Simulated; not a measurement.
**Na2TlHgF6: a listed cell, distorted in several ways**

Each case is one self-consistent run.

Method: DFT PBE, scalar-relativistic, plane waves, PAW.

## Step 1: The starting structure

It takes space group Fm-3m (No. 225, cubic). The conventional cell has a = 9.211 Å, b = 9.211 Å, c = 9.211 Å, α = 90.00°, β = 90.00°, γ = 90.00°. Na (site symmetry -43m) is surrounded by 12 F at 3.26 Å. Tl (site symmetry m-3m) is surrounded by 6 F at 2.29 Å. Hg (site symmetry m-3m) is surrounded by 6 F at 2.31 Å. F (site symmetry 4mm) is surrounded by 1 Tl at 2.29 Å and 1 Hg at 2.31 Å and 4 Na at 3.26 Å.

Coordinates:

```
Na Tl Hg F
1.0
     0.00000    4.60541    4.60541
     4.60541    0.00000    4.60541
     4.60541    4.60541    0.00000
Na Tl Hg F
2 1 1 6
Direct
  0.75000 0.75000 0.75000
  0.25000 0.25000 0.25000
  0.00000 0.00000 0.00000
  0.50000 0.50000 0.50000
  0.75096 0.24904 0.24904
  0.24904 0.24904 0.75096
  0.24904 0.75096 0.75096
  0.24904 0.75096 0.24904
  0.75096 0.24904 0.75096
  0.75096 0.75096 0.24904
```

The structure comes from the Materials Project (structure only).

## Step 2: A change within a subgroup

Against the listed cell: strain xx, yy, zz, yz, xz, xy = +4.9, +4.9, -1.1, +0.0, +0.0, +0.0 %; atoms moved by 0.06 Å root mean square, at most 0.14 Å.

Contents of input.yaml:

```yaml
crystal:
  lattice:
    - [0.0, 4.8313524637, 4.5550278037]
    - [4.8313524637, 0.0, 4.5550278037]
    - [4.8313524637, 4.8313524637, 0.0]
  atoms:
    - { symbol: Na, position: [0.7493449557, 0.7493449557, 0.7506550443] }
    - { symbol: Na, position: [0.2493449557, 0.2493449557, 0.2506550443] }
    - { symbol: Tl, position: [0.0041869663, 0.0041869663, -0.0041869663] }
    - { symbol: Hg, position: [0.5154871729, 0.5154871729, 0.4845128271] }
    - { symbol: F, position: [0.7459648529, 0.2420031221, 0.2540351471] }
    - { symbol: F, position: [0.2512327337, 0.2512327337, 0.7487672663] }
    - { symbol: F, position: [0.2420031221, 0.7459648529, 0.7579968779] }
    - { symbol: F, position: [0.2420031221, 0.7459648529, 0.2540351471] }
    - { symbol: F, position: [0.7459648529, 0.2420031221, 0.7579968779] }
    - { symbol: F, position: [0.7544672656, 0.7544672656, 0.2455327344] }
basis:
  ecutwfc: 420
kpoints:
  mp_grid: { grid: [6, 6, 6] }
hamiltonian:
  xc: pbe
scf:
  occupations: { method: gaussian, width: 0.1 }
output:
  forces: true
  stress: true
  eigenvalues: true
```

Command:

```sh
$ dft run input.yaml --threads 2 --pin off --max-ram 2662MiB --backend cpu --events-out ev --progress --plain --runs-dir out
```

The program printed, shortened:

```text
Warning: RAYON_NUM_THREADS=2 ignored (pool sized by the plan → 2); use --threads N
[...]
Pseudopotentials: kind: paw
Pseudopotential: Na, paw, valence charge 9, recommended cutoff 420 eV (normal), Na.paw
Pseudopotential: Tl, paw, valence charge 13, recommended cutoff 420 eV (normal), Tl.paw
Pseudopotential: Hg, paw, valence charge 20, recommended cutoff 420 eV (normal), Hg.paw
Pseudopotential: F, paw, valence charge 7, recommended cutoff 420 eV (normal), F.paw
Functional definition: PBE
[...]
Crystal: 10 atoms, lattice volume = 212.647 Å³
Basis set: ecut = 420 eV, 4147 PW (Γ), exchange–correlation on 90×90×96 points (8 copies of the dense FFT grid, shifted against one another)
Bands: 57, of which v1, the nominal top of the filled ones, is band 47 counted from 1 (46 counted from 0)
Symmetry: 8 space group operations
Space group: I4mm (ITA 107), of the structure as read, at distance tolerance 6.0e-5 Å
k-points: 30 of 216 (time reversal used)
[...]
SCF iter   1: F=—  HF=-33082.030442 eV  |F-HF|=—  |Δ(HF+E_count)|=         —  Δρ=2.70e-3  dr2=1.02e-2  ethr=1.77e-3  ⟨swp⟩=6.1  Hψ=6310  notcnv=0  defer=21
[...]
SCF iter   6: F=-33082.031473 eV  HF=-33082.031473 eV  |F-HF|=1.21e-8  |Δ(HF+E_count)|=   2.93e-7  Δρ=6.06e-6  dr2=7.08e-8  ethr=1.08e-10  ⟨swp⟩=9.9  Hψ=7254  notcnv=0
[...]
SCF converged after 6 iterations
Free energy (F): -33082.031473 eV
[...]
E sigma→0 (E₀):  -33082.027115 eV
Entropy (-TS):   -0.008717 eV (-0.872 meV/atom)
Fermi energy:    3.015983 eV
[...]
--- Forces (eV/Å), atoms counted from 1 ---
  atom   1  Na     0.00000000    -0.00000000     0.09715293
  atom   2  Na    -0.00000000     0.00000000     0.09715293
  atom   3  Tl    -0.00000000    -0.00000000     0.05110358
  atom   4  Hg    -0.00000000     0.00000000    -1.17573100
  atom   5  F      0.00232526     0.00000000     0.06778940
  atom   6  F     -0.00000000    -0.00000000     0.50500545
  atom   7  F     -0.00232526     0.00000000     0.06778940
  atom   8  F      0.00000000     0.00232526     0.06778940
[...]
--- Stress (GPa, compression-positive) ---
       -3.943270       0.000000       0.000000
        0.000000      -3.943270       0.000000
        0.000000       0.000000      -0.846711
  P = ⅓ Tr σ = -2.9111 GPa (-29.111 kbar)
--- Band table (eV; the first three rows and the last of 30) ---
[...]
```

Wall time 21 s (2 threads of an x86-64 CPU, shared host); peak memory 0.65 GiB.

## Step 3: A run with other settings

Changes to input.yaml since step 2:

```diff
@@ -17,3 +17,3 @@
 basis:
-  ecutwfc: 420
+  ecutwfc: "550 eV"
 kpoints:
@@ -26,3 +26,4 @@
   forces: true
+  eigenvalues: true
   stress: true
-  eigenvalues: true
+total_charge: -1
```

Command:

```sh
$ dft run input.yaml --threads 2 --pin off --max-ram 2662MiB --backend cpu --events-out ev --progress --plain --runs-dir out
```

The program printed, shortened:

```text
Warning: RAYON_NUM_THREADS=2 ignored (pool sized by the plan → 2); use --threads N
[...]
[... 6 set-up lines as earlier in the session ...]
[...]
Crystal: 10 atoms, lattice volume = 212.647 Å³
Basis set: ecut = 550 eV, 6237 PW (Γ), exchange–correlation on 108×108×108 points (8 copies of the dense FFT grid, shifted against one another)
Bands: 57, of which v1, the nominal top of the filled ones, is band 47 counted from 1 (46 counted from 0)
[... 2 set-up lines as earlier in the session ...]
[...]
SCF converged after 10 iterations
Free energy (F): -33078.525101 eV
[...]
E sigma→0 (E₀):  -33078.523991 eV
Entropy (-TS):   -0.002219 eV (-0.222 meV/atom)
Fermi energy:    4.178224 eV
[...]
--- Forces (eV/Å), atoms counted from 1 ---
  atom   1  Na     0.00000000    -0.00000000     0.09222664
  atom   2  Na     0.00000000     0.00000000     0.09222664
  atom   3  Tl    -0.00000000     0.00000000     0.07950548
  atom   4  Hg     0.00000000     0.00000000    -1.16851916
  atom   5  F      0.60565072     0.00000000    -0.00306807
  atom   6  F     -0.00000000     0.00000000     1.40772728
  atom   7  F     -0.60565072     0.00000000    -0.00306807
  atom   8  F      0.00000000     0.60565072    -0.00306807
[...]
--- Stress (GPa, compression-positive) ---
       -1.121795       0.000000       0.000000
        0.000000      -1.121795       0.000000
        0.000000      -0.000000       2.432789
  P = ⅓ Tr σ = 0.0631 GPa (0.631 kbar)
--- Band table (eV; the first three rows and the last of 30) ---
[...]
```

It took 47 s on 2 threads of an x86-64 CPU, shared host; peak memory 0.82 GiB.

## Step 4: A look at that input

The run converged and reported no error. Convergence says nothing about whether the input makes sense.

In the input, total_charge is -1. With this charge the calculation describes a differently charged system.

To undo it: delete total_charge (the default then holds).

```tsv
run	ending	energy change	pressure (GPa)	gap (eV)	force (eV/Å)	cycles	time
step 2	converged	-	-2.9	0.00	1.18	6	21 s
altered	converged	not comparable	0.1	0.05	1.41	10	47 s
```

Total energies don't compare across a change of charge; the pressure goes from -2.9 to 0.1 GPa, the mesh shows a spacing of 0.05 eV at the Fermi level, which on a coarse mesh need not be a gap and the largest force goes from 1.18 to 1.41 eV/Å. The cutoff changed too. Cost: 10 SCF cycles against 6, 47 s against 21 s.

## Step 5: A change within the space group

What differs from the listed cell: strain xx, yy, zz, yz, xz, xy = +3.2, +3.2, +3.2, +0.0, +0.0, +0.0 %; atoms moved by 0.15 Å root mean square, at most 0.19 Å.

Contents of input.yaml:

```yaml
crystal:
  lattice:
    - [0.0, 4.7531065308, 4.7531065308]
    - [4.7531065308, 0.0, 4.7531065308]
    - [4.7531065308, 4.7531065308, 0.0]
  atoms:
    - { symbol: Na, position: [0.75, 0.75, 0.75] }
    - { symbol: Na, position: [0.25, 0.25, 0.25] }
    - { symbol: Tl, position: [0.0, 0.0, 0.0] }
    - { symbol: Hg, position: [0.5, 0.5, 0.5] }
    - { symbol: F, position: [0.7299319082, 0.2700680918, 0.2700680918] }
    - { symbol: F, position: [0.2700680918, 0.2700680918, 0.7299319082] }
    - { symbol: F, position: [0.2700680918, 0.7299319082, 0.7299319082] }
    - { symbol: F, position: [0.2700680918, 0.7299319082, 0.2700680918] }
    - { symbol: F, position: [0.7299319082, 0.2700680918, 0.7299319082] }
    - { symbol: F, position: [0.7299319082, 0.7299319082, 0.2700680918] }
basis:
  ecutwfc: 420
kpoints:
  mp_grid: { grid: [8, 8, 8] }
hamiltonian:
  xc: pbe
scf:
  occupations: { method: gaussian, width: 0.1 }
output:
  forces: true
  stress: true
  eigenvalues: true
```

Command:

```sh
$ dft run input.yaml --threads 2 --pin off --max-ram 2662MiB --backend cpu --events-out ev --progress --plain --runs-dir out
```

The program printed, shortened:

```text
Warning: RAYON_NUM_THREADS=2 ignored (pool sized by the plan → 2); use --threads N
[...]
[... 6 set-up lines as earlier in the session ...]
[...]
Crystal: 10 atoms, lattice volume = 214.765 Å³
Basis set: ecut = 420 eV, 4279 PW (Γ), exchange–correlation on 90×90×90 points (8 copies of the dense FFT grid, shifted against one another)
Bands: 57, of which v1, the nominal top of the filled ones, is band 47 counted from 1 (46 counted from 0)
Symmetry: 48 space group operations
Space group: Fm-3m (ITA 225), of the structure as read, at distance tolerance 6.0e-5 Å
[...]
SCF converged after 7 iterations
Free energy (F): -33081.582241 eV
[...]
E sigma→0 (E₀):  -33081.577837 eV
Entropy (-TS):   -0.008809 eV (-0.881 meV/atom)
Fermi energy:    2.252198 eV
[...]
--- Forces (eV/Å), atoms counted from 1 ---
  atom   1  Na     0.00000000    -0.00000000    -0.00000000
  atom   2  Na     0.00000000    -0.00000000     0.00000000
  atom   3  Tl    -0.00000000     0.00000000     0.00000000
  atom   4  Hg     0.00000000     0.00000000     0.00000000
  atom   5  F     -1.15147211    -0.00000000    -0.00000000
  atom   6  F     -0.00000000     0.00000000    -1.15147211
  atom   7  F      1.15147211     0.00000000     0.00000000
  atom   8  F      0.00000000    -1.15147211    -0.00000000
[...]
--- Stress (GPa, compression-positive) ---
       -1.040291       0.000000       0.000000
       -0.000000      -1.040291       0.000000
       -0.000000       0.000000      -1.040291
  P = ⅓ Tr σ = -1.0403 GPa (-10.403 kbar)
--- Band table (eV; the first three rows and the last of 29) ---
[...]
```

Run time: 16 s. Hardware: 2 threads of an x86-64 CPU, shared host; peak memory 0.69 GiB.

## Step 6: Results

| step | case | energy (meV/atom) | pressure (GPa) | largest force (eV/Å) | gap on the mesh (eV) |
| --- | --- | --- | --- | --- | --- |
| 2 | a change within a subgroup | +0.0 | -2.9 | 1.18 | 0.00 |
| 5 | a change within the space group | +44.9* | -1.0 | 1.15 | 0.00 |

Energies are counted from step 2, with the smearing taken to zero; a star marks another k mesh, which can shift energies by itself, so starred rows don't rank against the others. A gap of 0.00 means none on the mesh at this level.

**Reading.** Among the distorted cells of the listed formula and level the largest force, 1.18 eV/Å, acts on Hg4 in step 2. The distorted cells of the listed formula and level show no gap on the mesh. The runs treat Hg, Tl without spin-orbit coupling. Spin polarisation is off in the runs that give these values; a magnetic solution could lie lower.
